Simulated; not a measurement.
# BH6O3P: a spread of methods and bases

How do the results and run time of BH6O3P respond when the settings are drawn wide?

Program: an electronic-structure code, Gaussian basis. Level of theory: the settings change from run to run. These are calculated values, not measurements.

### 1 The molecule

An earlier PBE0-D4 in a triple-zeta def2 set relaxation fixed the geometry.

11 atoms, charge 0, spin multiplicity 1.

Atoms are counted from 1 here; the program's logs count them from 0.

Bond lengths: O1–B2 1.368 Å, O1–H6 0.959 Å, B2–O3 1.362 Å, B2–O4 1.374 Å, O3–H7 0.959 Å, O4–H8 0.962 Å, P5–H9 1.416 Å, P5–H10 1.415 Å, P5–H11 1.415 Å. Angles: B2–O1–H6 112.9°, O1–B2–O3 116.8°, O1–B2–O4 124.3°, O3–B2–O4 118.9°, B2–O3–H7 111.3°, B2–O4–H8 113.3°, H9–P5–H10 94.8°, H9–P5–H11 94.8°, H10–P5–H11 95.1°.

### 2 CAM-B3LYP/6-31G*

in.yaml reads:

```yaml
crystal:
  periodic: [false, false, false]
  atoms:
    - {symbol: O, position_ang: [-0.434726, 0.078790, 1.751785]}
    - {symbol: B, position_ang: [0.201035, -1.096049, 1.456302]}
    - {symbol: O, position_ang: [0.398176, -1.964171, 2.487327]}
    - {symbol: O, position_ang: [0.643492, -1.442588, 0.202178]}
    - {symbol: P, position_ang: [-0.291095, 1.426479, -1.754206]}
    - {symbol: H, position_ang: [-0.544151, 0.646341, 0.986181]}
    - {symbol: H, position_ang: [0.848974, -2.757852, 2.192932]}
    - {symbol: H, position_ang: [0.463529, -0.771740, -0.464065]}
    - {symbol: H, position_ang: [-0.861202, 2.687674, -1.453809]}
    - {symbol: H, position_ang: [0.773929, 1.958430, -2.519493]}
    - {symbol: H, position_ang: [-1.132561, 1.177885, -2.864533]}
basis:
  gaussian: {orbitals: "6-31G*"}
hamiltonian: {xc: {name: CAM-B3LYP}}
```

The run is started by

```sh
$ dft run in.yaml --threads 4 --pin off --events-out ev --progress --plain --max-ram 10444MiB
```

Log:

```text
Functional definition: CAM-B3LYP
  name "CAM-B3LYP"
  cite "Yanai, Tew & Handy, Chem. Phys. Lett. 393, 51 (2004) doi:10.1016/j.cplett.2004.06.011"
  cite "Iikura, Tsuneda, Yanai & Hirao, J. Chem. Phys. 115, 3540 (2001) doi:10.1063/1.1383587"
  cite "Becke, Phys. Rev. A 38, 3098 (1988) doi:10.1103/PhysRevA.38.3098"
  cite "Lee, Yang & Parr, Phys. Rev. B 37, 785 (1988) doi:10.1103/PhysRevB.37.785"
  cite "Vosko, Wilk & Nusair, Can. J. Phys. 58, 1200 (1980) doi:10.1139/p80-159"
  parameter alpha = 0.19
  parameter beta = 0.46
  parameter omega = 0.33/bohr
  parameter ac = 0.81
  # Exact exchange under (alpha + beta erf(omega r))/r, Becke's under what is left of 1/r.
  exchange = (1 - alpha - beta)*b88_x + beta*b88_x_sr(omega) + alpha*exact_x + beta*exact_x_lr(omega)
  correlation = (1 - ac)*vwn5_c + ac*lyp_c
872 factors; integrals over basis functions are off by at most 7.9e-4 eV
299 factors; integrals over basis functions are off by at most 5.8e-6 eV
mean field evaluation 1: about -16196.6995 eV, gradient 6.7e1 eV
mean field evaluation 2: about -16195.3624 eV, gradient 7.5e1 eV
mean field evaluation 4: about -16204.2518 eV, gradient 1.3e0 eV
mean field evaluation 8: about -16204.4696 eV, gradient 1.2e-1 eV
mean field evaluation 16: about -16204.4696 eV, gradient 3.8e-5 eV
mean field -16204.46962964 eV, -595.5032751053 hartree, gradient 3.8e-5 eV, S^2 0.000000; 0 other end points of the search recorded, 0 dependent functions left out
reference -16204.46974979 eV, -595.5032795207 hartree; 25, 25 occupied and 66, 66 virtual orbitals, 872 factors
Total energy: -16204.46974979 eV, -595.5032795207 hartree
```

It took 1 s on 4 threads of Arm Neoverse V1, shared host.

### 3 SPW92/def2-TZVPP

This run has atoms shaken by 0.15 Å, high accuracy.

in.yaml reads:

```yaml
crystal:
  periodic: [false, false, false]
  atoms:
    - {symbol: O, position_ang: [0.028743, 0.048507, 1.802911]}
    - {symbol: B, position_ang: [0.128476, -0.958278, 1.652292]}
    - {symbol: O, position_ang: [0.386579, -1.930758, 2.723050]}
    - {symbol: O, position_ang: [0.641530, -1.362973, -0.060750]}
    - {symbol: P, position_ang: [-0.389474, 1.292116, -1.678392]}
    - {symbol: H, position_ang: [-0.431907, 0.481996, 0.672278]}
    - {symbol: H, position_ang: [0.782312, -2.686519, 2.289683]}
    - {symbol: H, position_ang: [0.436701, -0.724256, -0.307458]}
    - {symbol: H, position_ang: [-0.756881, 2.927434, -1.458312]}
    - {symbol: H, position_ang: [0.697146, 1.993544, -2.199459]}
    - {symbol: H, position_ang: [-1.215469, 1.408963, -2.893262]}
basis:
  gaussian: {orbitals: def2-TZVPP}
hamiltonian: {xc: {name: SPW92}}
accuracy: high
output: {forces: true}
```

Launched as before.

Log, shortened:

```text
Functional definition: SPW92
  name "SPW92"
  cite "Dirac, Proc. Camb. Phil. Soc. 26, 376 (1930) doi:10.1017/S0305004100016108"
  cite "Slater, Phys. Rev. 81, 385 (1951) doi:10.1103/PhysRev.81.385"
  cite "Perdew & Wang, Phys. Rev. B 45, 13244 (1992) doi:10.1103/PhysRevB.45.13244"
[...]
4439 factors; integrals over basis functions are off by at most 1.1e-7 eV
[...]
mean field -16113.05006651 eV, -592.1436681265 hartree, gradient 5.8e-8 eV, S^2 0.000000; 0 other end points of the search recorded, 0 dependent functions left out
[...]
reference -16113.05007099 eV, -592.1436682913 hartree; 25, 25 occupied and 225, 225 virtual orbitals, 4439 factors
Total energy: -16113.05007099 eV, -592.1436682913 hartree
Atom 0 at     0.028743     0.048507     1.802911 Å, force    -6.830839    38.930755     1.246729 eV/Å
Atom 1 at     0.128476    -0.958278     1.652292 Å, force     7.081924   -39.171717    -5.780496 eV/Å
Atom 2 at     0.386579    -1.930758     2.723050 Å, force    -1.070076     1.913151    -2.315650 eV/Å
Atom 3 at     0.641530    -1.362973    -0.060750 Å, force     7.982071   -29.646131    15.177542 eV/Å
Atom 4 at    -0.389474     1.292116    -1.678392 Å, force    -1.635222     3.200425     0.422694 eV/Å
Atom 5 at    -0.431907     0.481996     0.672278 Å, force     1.688519    -0.733506     3.426468 eV/Å
Atom 6 at     0.782312    -2.686519     2.289683 Å, force     0.378907    -0.823274    -0.265429 eV/Å
Atom 7 at     0.436701    -0.724256    -0.307458 Å, force    -9.200411    29.662637   -12.119795 eV/Å
Atom 8 at    -0.756881     2.927434    -1.458312 Å, force     0.149061    -2.663894     0.106058 eV/Å
Atom 9 at     0.697146     1.993544    -2.199459 Å, force     0.919988    -0.300453    -0.530399 eV/Å
Atom 10 at    -1.215469     1.408963    -2.893262 Å, force     0.536078    -0.367993     0.632278 eV/Å
Dipole moment:    -0.348419     0.773314    -0.705851 e Å
```

It took 13 s on 4 threads of Arm Neoverse V1, shared host; peak memory 1.4 GiB.

Largest force 40.224 eV/Å, dipole 5.30 D.

### 4 HSE06/6-31G*

This run has atoms shaken by 0.15 Å, finite nuclei, D3(BJ) dispersion.

in.yaml reads:

```yaml
crystal:
  periodic: [false, false, false]
  atoms:
    - {symbol: O, position_ang: [-0.582760, 0.128691, 1.876134]}
    - {symbol: B, position_ang: [0.094745, -0.995724, 1.527454]}
    - {symbol: O, position_ang: [0.346311, -1.948131, 2.672427]}
    - {symbol: O, position_ang: [0.619402, -1.677029, 0.342063]}
    - {symbol: P, position_ang: [-0.599759, 1.451269, -2.007513]}
    - {symbol: H, position_ang: [-0.461286, 0.572565, 0.806825]}
    - {symbol: H, position_ang: [0.761544, -2.603102, 2.392362]}
    - {symbol: H, position_ang: [0.724801, -0.740184, -0.190328]}
    - {symbol: H, position_ang: [-0.876649, 2.603436, -1.272555]}
    - {symbol: H, position_ang: [0.751532, 2.079513, -2.618209]}
    - {symbol: H, position_ang: [-1.172764, 0.970977, -2.670834]}
basis:
  gaussian: {orbitals: "6-31G*", nuclear_model: gaussian}
hamiltonian: {xc: {name: HSE06}, dispersion: d3bj}
output: {forces: true}
```

The command is unchanged.

Log, shortened:

```text
Functional definition: HSE06
  name "HSE06"
  cite "Heyd, Scuseria & Ernzerhof, J. Chem. Phys. 118, 8207 (2003) doi:10.1063/1.1564060"
  cite "Krukau, Vydrov, Izmaylov & Scuseria, J. Chem. Phys. 125, 224106 (2006) doi:10.1063/1.2404663"
  cite "Heyd & Scuseria, J. Chem. Phys. 120, 7274 (2004) doi:10.1063/1.1668634"
  cite "Ernzerhof & Perdew, J. Chem. Phys. 109, 3313 (1998) doi:10.1063/1.476928"
  cite "Perdew, Burke & Ernzerhof, Phys. Rev. Lett. 77, 3865 (1996) doi:10.1103/PhysRevLett.77.3865"
  parent pbe
[...]
  # The whole range is PBE's own exchange, as in plane waves. The composition of these papers is wPBEh.
[...]
873 factors; integrals over basis functions are off by at most 8.7e-4 eV
113 factors; integrals over basis functions are off by at most 5.2e-7 eV
[...]
Atom 1 at     0.094745    -0.995724     1.527454 Å, force     1.577071    -6.396226     3.563409 eV/Å
Atom 2 at     0.346311    -1.948131     2.672427 Å, force    -6.996536    12.220584     2.052616 eV/Å
Atom 3 at     0.619402    -1.677029     0.342063 Å, force    -0.971098     6.634643    -0.172925 eV/Å
Atom 4 at    -0.599759     1.451269    -2.007513 Å, force    20.737051    12.890208    19.441951 eV/Å
Atom 5 at    -0.461286     0.572565     0.806825 Å, force    -1.172586    -0.862345     4.291305 eV/Å
Atom 6 at     0.761544    -2.603102     2.392362 Å, force     6.112487    -9.578236    -4.255573 eV/Å
Atom 7 at     0.724801    -0.740184    -0.190328 Å, force    -0.020617    -3.559035     0.450256 eV/Å
Atom 8 at    -0.876649     2.603436    -1.272555 Å, force    -1.347422     0.284819    -0.629461 eV/Å
Atom 9 at     0.751532     2.079513    -2.618209 Å, force    -2.731272    -1.441126     0.500128 eV/Å
Atom 10 at    -1.172764     0.970977    -2.670834 Å, force   -16.588613   -11.805682   -18.993799 eV/Å
Dipole moment:    -0.048957     0.723908    -1.110052 e Å
```

Wall time 1.4 s (4 threads of Arm Neoverse V1, shared host).

Largest force 31.212 eV/Å, dipole 6.37 D.

### 5 PBE/aug-cc-pVTZ

This run has unrestricted orbitals, atoms shaken by 0.03 Å, high accuracy, the search for lower states set to off.

in.yaml reads:

```yaml
crystal:
  periodic: [false, false, false]
  atoms:
    - {symbol: O, position_ang: [-0.419222, 0.112193, 1.779133]}
    - {symbol: B, position_ang: [0.197500, -1.137564, 1.504394]}
    - {symbol: O, position_ang: [0.343552, -1.984703, 2.476943]}
    - {symbol: O, position_ang: [0.617316, -1.452867, 0.261635]}
    - {symbol: P, position_ang: [-0.293262, 1.414875, -1.767413]}
    - {symbol: H, position_ang: [-0.570083, 0.651792, 1.035848]}
    - {symbol: H, position_ang: [0.885020, -2.768881, 2.194413]}
    - {symbol: H, position_ang: [0.423410, -0.721727, -0.417756]}
    - {symbol: H, position_ang: [-0.820138, 2.633059, -1.469703]}
    - {symbol: H, position_ang: [0.760209, 1.948585, -2.541902]}
    - {symbol: H, position_ang: [-1.120145, 1.225193, -2.890109]}
basis:
  gaussian: {orbitals: aug-cc-pVTZ}
magnetization: {spin_polarized: true, initial_magnetization: 0}
hamiltonian: {xc: {name: PBE}}
accuracy: high
scf: {lower_state_search: off}
output: {forces: true}
```

Launched as before.

Log, shortened:

```text
Functional definition: PBE
  name "PBE"
  cite "Perdew, Burke & Ernzerhof, Phys. Rev. Lett. 77, 3865 (1996) doi:10.1103/PhysRevLett.77.3865"
  parent pbe
[...]
5792 factors; integrals over basis functions are off by at most 8.3e-9 eV
[...]
mean field -16198.86392312 eV, -595.2972691902 hartree, gradient 9.4e-8 eV, S^2 0.000000; 0 other end points of the search recorded, 0 dependent functions left out
[...]
reference -16198.86393033 eV, -595.2972694552 hartree; 25, 25 occupied and 347, 347 virtual orbitals, 5792 factors
Total energy: -16198.86393033 eV, -595.2972694552 hartree
Atom 0 at    -0.419222     0.112193     1.779133 Å, force     0.536780    -1.953881     2.009048 eV/Å
Atom 1 at     0.197500    -1.137564     1.504394 Å, force    -1.346245     3.625975    -1.522039 eV/Å
Atom 2 at     0.343552    -1.984703     2.476943 Å, force     1.104695    -3.073770     2.550046 eV/Å
Atom 3 at     0.617316    -1.452867     0.261635 Å, force     0.261988     0.761014    -2.801597 eV/Å
Atom 4 at    -0.293262     1.414875    -1.767413 Å, force     0.647180    -1.476925     0.035223 eV/Å
Atom 5 at    -0.570083     0.651792     1.035848 Å, force    -0.227190     1.054319    -1.727120 eV/Å
Atom 6 at     0.885020    -2.768881     2.194413 Å, force    -0.701668     0.826015     0.361885 eV/Å
Atom 7 at     0.423410    -0.721727    -0.417756 Å, force     0.355334    -1.210179     1.129552 eV/Å
Atom 8 at    -0.820138     2.633059    -1.469703 Å, force    -0.629726     1.459238     0.408706 eV/Å
Atom 9 at     0.760209     1.948585    -2.541902 Å, force     0.316756     0.120164    -0.123429 eV/Å
Atom 10 at    -1.120145     1.225193    -2.890109 Å, force    -0.317906    -0.131970    -0.320277 eV/Å
Dipole moment:     0.048089     0.311552    -0.785620 e Å
Checks for a lower state left out: stability, starts, cluster_reference, orbital_swaps, neighbouring_geometries, increment
```

Wall time 44 s (4 threads of Arm Neoverse V1, shared host); peak memory 3.4 GiB.

Largest force 4.157 eV/Å, dipole 4.07 D, ⟨S²⟩ 0.000.

[end of part 1 of 2]
